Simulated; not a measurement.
# AlGaN2: a line through a two-coordinate scan, part 2 of 2

Aim: follow the energy of AlGaN₂ (P3m1, No. 156; 4 atoms in the cell) along one coordinate, equal normal strain along x, y and z, with the other held at amplitude of mode 4 (181 cm⁻¹) = −0.291 Å.

DFT PBEsol, scalar-relativistic, plane waves, PAW.

**9. Grid point (−0.291 Å, 2.50 %)**

input.yaml

```yaml
crystal:
  lattice:
    - [3.2252740429, 0.0, 0.0]
    - [-1.6126370215, 2.7931692553, 0.0]
    - [0.0, 0.0, 5.2238060568]
  atoms:
    - { symbol: Al, position: [-0.0924805136, 0.0, 0.999525953] }
    - { symbol: Ga, position: [0.7134867331, 0.3333333333, 0.4972083639] }
    - { symbol: "N", position: [0.579720828, 0.3333333333, 0.1125411865] }
    - { symbol: "N", position: [0.0320326551, 0.0, 0.6271245066] }
basis:
  ecutwfc: 520.0
kpoints:
  mp_grid: { grid: [9, 9, 6] }
hamiltonian:
  xc: pbesol
  pseudopotentials: { kind: paw, paw: { folder: soft_1 } }
scf:
  occupations: { method: gaussian, width: 0.05 }
output:
  forces: true
  stress: true
  eigenvalues: true
  write_density: true
  write_potential: true
  elf: true
  volumetric_format: npy
```

Started as:

```sh
> dft run input.yaml --threads 1 --pin off --max-ram 2048MiB --backend cpu --events-out ev --progress --plain --runs-dir out
```

Standard output:

```text
Warning: <dir> the record states the generating functional pbe (its physics header spells it `PBE`), which answers neither for hamiltonian.xc's functional nor for the pbesol family's — results may be inconsistent (PPs are generated against a specific XC)
Warning: <dir> the record states the generating functional pbe (its physics header spells it `PBE`), which answers neither for hamiltonian.xc's functional nor for the pbesol family's — results may be inconsistent (PPs are generated against a specific XC)
Warning: <dir> the record states the generating functional pbe (its physics header spells it `PBE`), which answers neither for hamiltonian.xc's functional nor for the pbesol family's — results may be inconsistent (PPs are generated against a specific XC)
Warning: RAYON_NUM_THREADS=1 ignored (pool sized by the plan → 1); use --threads N
Engine: dft, x86_64-unknown-linux-gnu
Pseudopotentials: kind: paw
Pseudopotential: Al, paw, valence charge 3, recommended cutoff 420 eV (normal), <dir>
Pseudopotential: Ga, paw, valence charge 13, recommended cutoff 420 eV (normal), <dir>
Pseudopotential: N, paw, valence charge 5, recommended cutoff 420 eV (normal), <dir>
Functional definition: PBEsol
  exchange = pbesol_x
  correlation = pbesol_c
Crystal: 4 atoms, lattice volume = 47.060 Å³
Basis set: ecut = 520 eV, 1237 PW (Γ), exchange–correlation on 48×48×80 points (8 copies of the dense FFT grid, shifted against one another)
Bands: 17, of which v1, the nominal top of the filled ones, is band 13 counted from 1 (12 counted from 0)
Symmetry: 1 space group operations
Space group: P1 (ITA 1), of the structure as read, at distance tolerance 3.6e-5 Å
k-points: 244 of 486 (time reversal used)
Non-local potential: Al, projectors of the file, l = 0: 2, l = 1: 2, l = 2: 1
Non-local potential: Ga, projectors of the file, l = 0: 2, l = 1: 2, l = 2: 3, l = 3: 1
Non-local potential: N, projectors of the file, l = 0: 2, l = 1: 2, l = 2: 1
PAW form: soft (Blöchl's): semilocal exchange-correlation on the pseudo side does not see the compensation charge
PAW frozen core: Al, regenerated for the run's functional, and the local potential with it (the file was generated under x = pbe(κ = 0.804, μ = 0.2195149727645171), c = pbe(β = 0.06672455060314922))
PAW frozen core: Ga, regenerated for the run's functional, and the local potential with it (the file was generated under x = pbe(κ = 0.804, μ = 0.2195149727645171), c = pbe(β = 0.06672455060314922))
PAW frozen core: N, regenerated for the run's functional, and the local potential with it (the file was generated under x = pbe(κ = 0.804, μ = 0.2195149727645171), c = pbe(β = 0.06672455060314922))
PAW one-centre angular grid: Al, 110 points (default); XC on 64 Gauss nodes
PAW one-centre angular grid: Ga, 590 points (default); XC on 64 Gauss nodes
PAW one-centre angular grid: N, 110 points (default); XC on 64 Gauss nodes
Initial density: superposition of atomic densities (chi_scale 0.1, normalization cell, long waves kept (reshape's long-wave potential 0.14 eV rms))
Initial wavefunctions: pseudopotential atomic-orbital guess
Functional: x = pbesol(κ = 0.804, μ = 0.12345679012345678), c = pbesol(β = 0.046)
SCF iter   1: F=—  HF=-5029.902578 eV  |F-HF|=—  |Δ(HF+E_count)|=         —  Δρ=1.07e-1  dr2=5.26e0  ethr=3.10e-3  ⟨swp⟩=5.1  Hψ=19771  notcnv=0
preconditioner: auto → none  [insulator: Δε(μ)=2.800 eV  Ē_g=15.743 eV  σ=0.050 eV  W_gap=1.00  n_scr=10 (ndim 8)  ℏωp=27.6 eV  f_vac=0.000  D(μ)=0.00/eV (n_scr^D=0)  ε∞_Penn≈4.1]
SCF iter   2: F=—  HF=-5028.440711 eV  |F-HF|=—  |Δ(HF+E_count)|=    1.46e0  Δρ=3.43e-2  dr2=3.61e-1  ethr=3.10e-3  ⟨swp⟩=2.7  Hψ=10503  notcnv=0
SCF iter   3: F=—  HF=-5028.336761 eV  |F-HF|=—  |Δ(HF+E_count)|=   1.04e-1  Δρ=1.26e-2  dr2=4.20e-2  ethr=1.39e-3  ⟨swp⟩=3.0  Hψ=8245  notcnv=0
SCF iter   4: F=—  HF=-5028.326436 eV  |F-HF|=—  |Δ(HF+E_count)|=   1.03e-2  Δρ=2.45e-3  dr2=4.52e-3  ethr=1.61e-4  ⟨swp⟩=2.1  Hψ=8234  notcnv=0
SCF iter   5: F=—  HF=-5028.324314 eV  |F-HF|=—  |Δ(HF+E_count)|=   2.12e-3  Δρ=3.73e-4  dr2=3.39e-5  ethr=1.74e-5  ⟨swp⟩=2.0  Hψ=8179  notcnv=0
SCF iter   6: F=—  HF=-5028.324335 eV  |F-HF|=—  |Δ(HF+E_count)|=   2.02e-5  Δρ=8.35e-5  dr2=3.14e-6  ethr=1.30e-7  ⟨swp⟩=2.0  Hψ=5704  notcnv=0
SCF iter   7: F=—  HF=-5028.324335 eV  |F-HF|=—  |Δ(HF+E_count)|=   7.20e-8  Δρ=3.50e-5  dr2=5.80e-7  ethr=1.21e-8  ⟨swp⟩=2.0  Hψ=7228  notcnv=0
SCF iter   8: F=-5028.324334 eV  HF=-5028.324334 eV  |F-HF|=2.39e-9  |Δ(HF+E_count)|=   2.54e-7  Δρ=5.25e-6  dr2=9.18e-9  ethr=3.85e-10  ⟨swp⟩=5.7  Hψ=25692  notcnv=0
SCF 1 converged in 8 iterations: F = -5028.324334 eV  dr2 = 9.18e-9
SCF converged after 8 iterations
Free energy (F): -5028.324334 eV
Harris-Foulkes:  -5028.324334 eV  (|F-HF|=2.39e-9)
Internal energy: -5028.324334 eV  (E = F + TS)
E sigma→0 (E₀):  -5028.324334 eV
Fermi energy:    8.634983 eV
--- Per-component energies (eV) ---
  E_band       = -22.282712
  E_kinetic    = 389.315327
  E_local      = -2056.877813  (includes V_loc(G=0)·N_el)
  E_nonlocal   = -9.485475
  E_hartree    = 1174.105348
  E_xc         = -217.003103
  E_vxc        = -234.204723  (∫ρ·V_xc dr)
  E_paw        = -2659.674711  (= ΣΔE_a)
  E_vpaw       = -459.239165  (= ΣTr[D̂ρ^β])
  E_aug_tail   = -0.000043  (compensation charges beyond the density's cutoff)
  E_ewald      = -1649.642180
  E_core_change = 0.938316  (= ΣΔE_core)
  E_smearing   = -0.000000  (= −TS)
  E_closure    = -0.000000  (closes the sum)
  Σ components = -5028.324334   (vs F -5028.324334, Δ=0.00e0)
--- Forces (eV/Å), atoms counted from 1 ---
  atom   1  Al     0.91627522    -0.13490838    -0.15161379
  atom   2  Ga    -1.15410367     0.16098010    -0.16389088
  atom   3  N      0.58606939     0.06097619     0.14201967
  atom   4  N     -0.34824559    -0.08704822     0.17351997
  max |Σ_I F_I| component: 3.50e-5 eV/Å
--- Stress (GPa, compression-positive) ---
      -15.434161       0.913946       0.959615
        0.913985     -12.303740      -0.050694
        0.959606      -0.050720     -11.920472
  P = ⅓ Tr σ = -13.2195 GPa (-132.195 kbar)
--- Band table (eV; the first three rows and the last of 244) ---
  k-point 0: bands = ["-7.6270", "-6.5617", "-5.7478", "-5.7417", "-5.5536", "-5.5353", "-4.6810", "1.3145", "6.5148", "6.5430", "7.1849", "7.5212", "7.6813", "9.5886", "12.3850", "16.0202", "16.8693"]
  k-point 1: bands = ["-7.5518", "-6.5789", "-5.7478", "-5.7411", "-5.5535", "-5.5351", "-4.8556", "1.6865", "6.5215", "6.5802", "6.8190", "7.1843", "7.5962", "10.2089", "12.4212", "15.9170", "16.9430"]
  k-point 2: bands = ["-7.3645", "-6.6381", "-5.7477", "-5.7385", "-5.5528", "-5.5333", "-5.1969", "2.6260", "5.4999", "6.5764", "6.6913", "7.1530", "7.4715", "11.1336", "12.4426", "15.7882", "16.8813"]
  k-point 243: bands = ["-6.9054", "-6.1636", "-5.6547", "-5.6086", "-5.5307", "-5.0235", "-4.1524", "2.1134", "2.8437", "4.3245", "4.9400", "6.0474", "6.4253", "12.4112", "13.5464", "14.1910", "16.1230"]
```

Run time: 27 s. Hardware: 1 thread of AMD EPYC 7R43 (Zen 3), shared host; peak memory 0.6 GiB.

Density in a lattice plane of the grid's cell (edges 3.23 and 5.22 Å, at 0.000 of the third edge), which holds Al and N.

Ten even steps from '0' (0.05 e/Å³) to '9' (3.44 e/Å³):
```
00000000000000
00000000000000
00000000000000
21100000000011
44210000000123
88631000000136
99841000001248
99842100001258
87531000001136
33211000000112
11000000000001
00000000000000
00000000000000
00000000000000
00000000000000
00000000000000
00000110000000
00001111000000
00000111000000
00000000000000
```
Columns run along the first of these edges and rows up along the second, over one cell in 14 and 20 even steps from the bottom left corner. Atoms in the plane (fractional): Al at (0.91, 1.00), N at (0.03, 0.63).

ELF in the same plane.

Ten even steps from '0' (0.00) to '9' (0.89):
```
00133455541000
33221122321112
98631001112578
99863100124799
99986310125799
77888521135888
12688631136885
12698522235885
66897422224798
88875322223688
76653222222467
33221112222233
11001112211111
00011222221100
01123444332110
12356666543211
13577777764210
03678888774100
01578888873000
00356677762023
```
Columns run along the first of these edges and rows up along the second, over one cell in 14 and 20 even steps from the bottom left corner. Atoms in the plane (fractional): Al at (0.91, 1.00), N at (0.03, 0.63).

Both are smooth fields of the valence electrons: close to the nuclei they are not physical.

Outside the cores ELF peaks at 0.90 on the N–Al line, 0.8 Å from N; 0.85 on the N–Ga line, 0.7 Å from N; 0.84 in the shell around N, 0.7 Å from N.

On the map this point reads 464 meV.

**10. Results**

What follows sums up all 2 parts.

```
equal normal strain along x, y and z (%)  step  energy (meV)  slope (meV per %)  pressure (GPa)  band gap on the k-mesh (eV)  largest force on an atom (eV/Å)
                                   −2.50     3           440               −123            15.8                         2.96                             1.44
                                   −1.67     4           358                −75             9.5                         2.78                             1.39
                                   −0.83     5           314                −31             3.9                         2.60                             1.34
                                    0.00     6           305                 10            −1.2                         2.42                             1.30
                                    0.83     7           329                 47            −5.6                         2.25                             1.25
                                    1.67     8           383                 82            −9.7                         2.07                             1.21
                                    2.50     9           464                114           −13.2                         1.91                             1.18
```

Energies count from the relaxed high-symmetry cell. Slopes come from the forces (and the stress, where the cell changes), not from differences of energies.

**Reading.** The lowest point of the line is at 0.00 %, 305 meV from the zero. A fit to energies and slopes at the lowest point and its two neighbours puts the minimum at −0.199 %, with a curvature of about 48 meV per %². The highest point computed, at 2.50 %, lies 159 meV above the lowest. This is one cut through a surface in two coordinates; the map's lowest point lies off it. With the other coordinates free, the energies away from the reference would be the same or lower.

These are semilocal Kohn-Sham gaps, which aren't the measured quantity. Such gaps usually fall short of the measured ones.
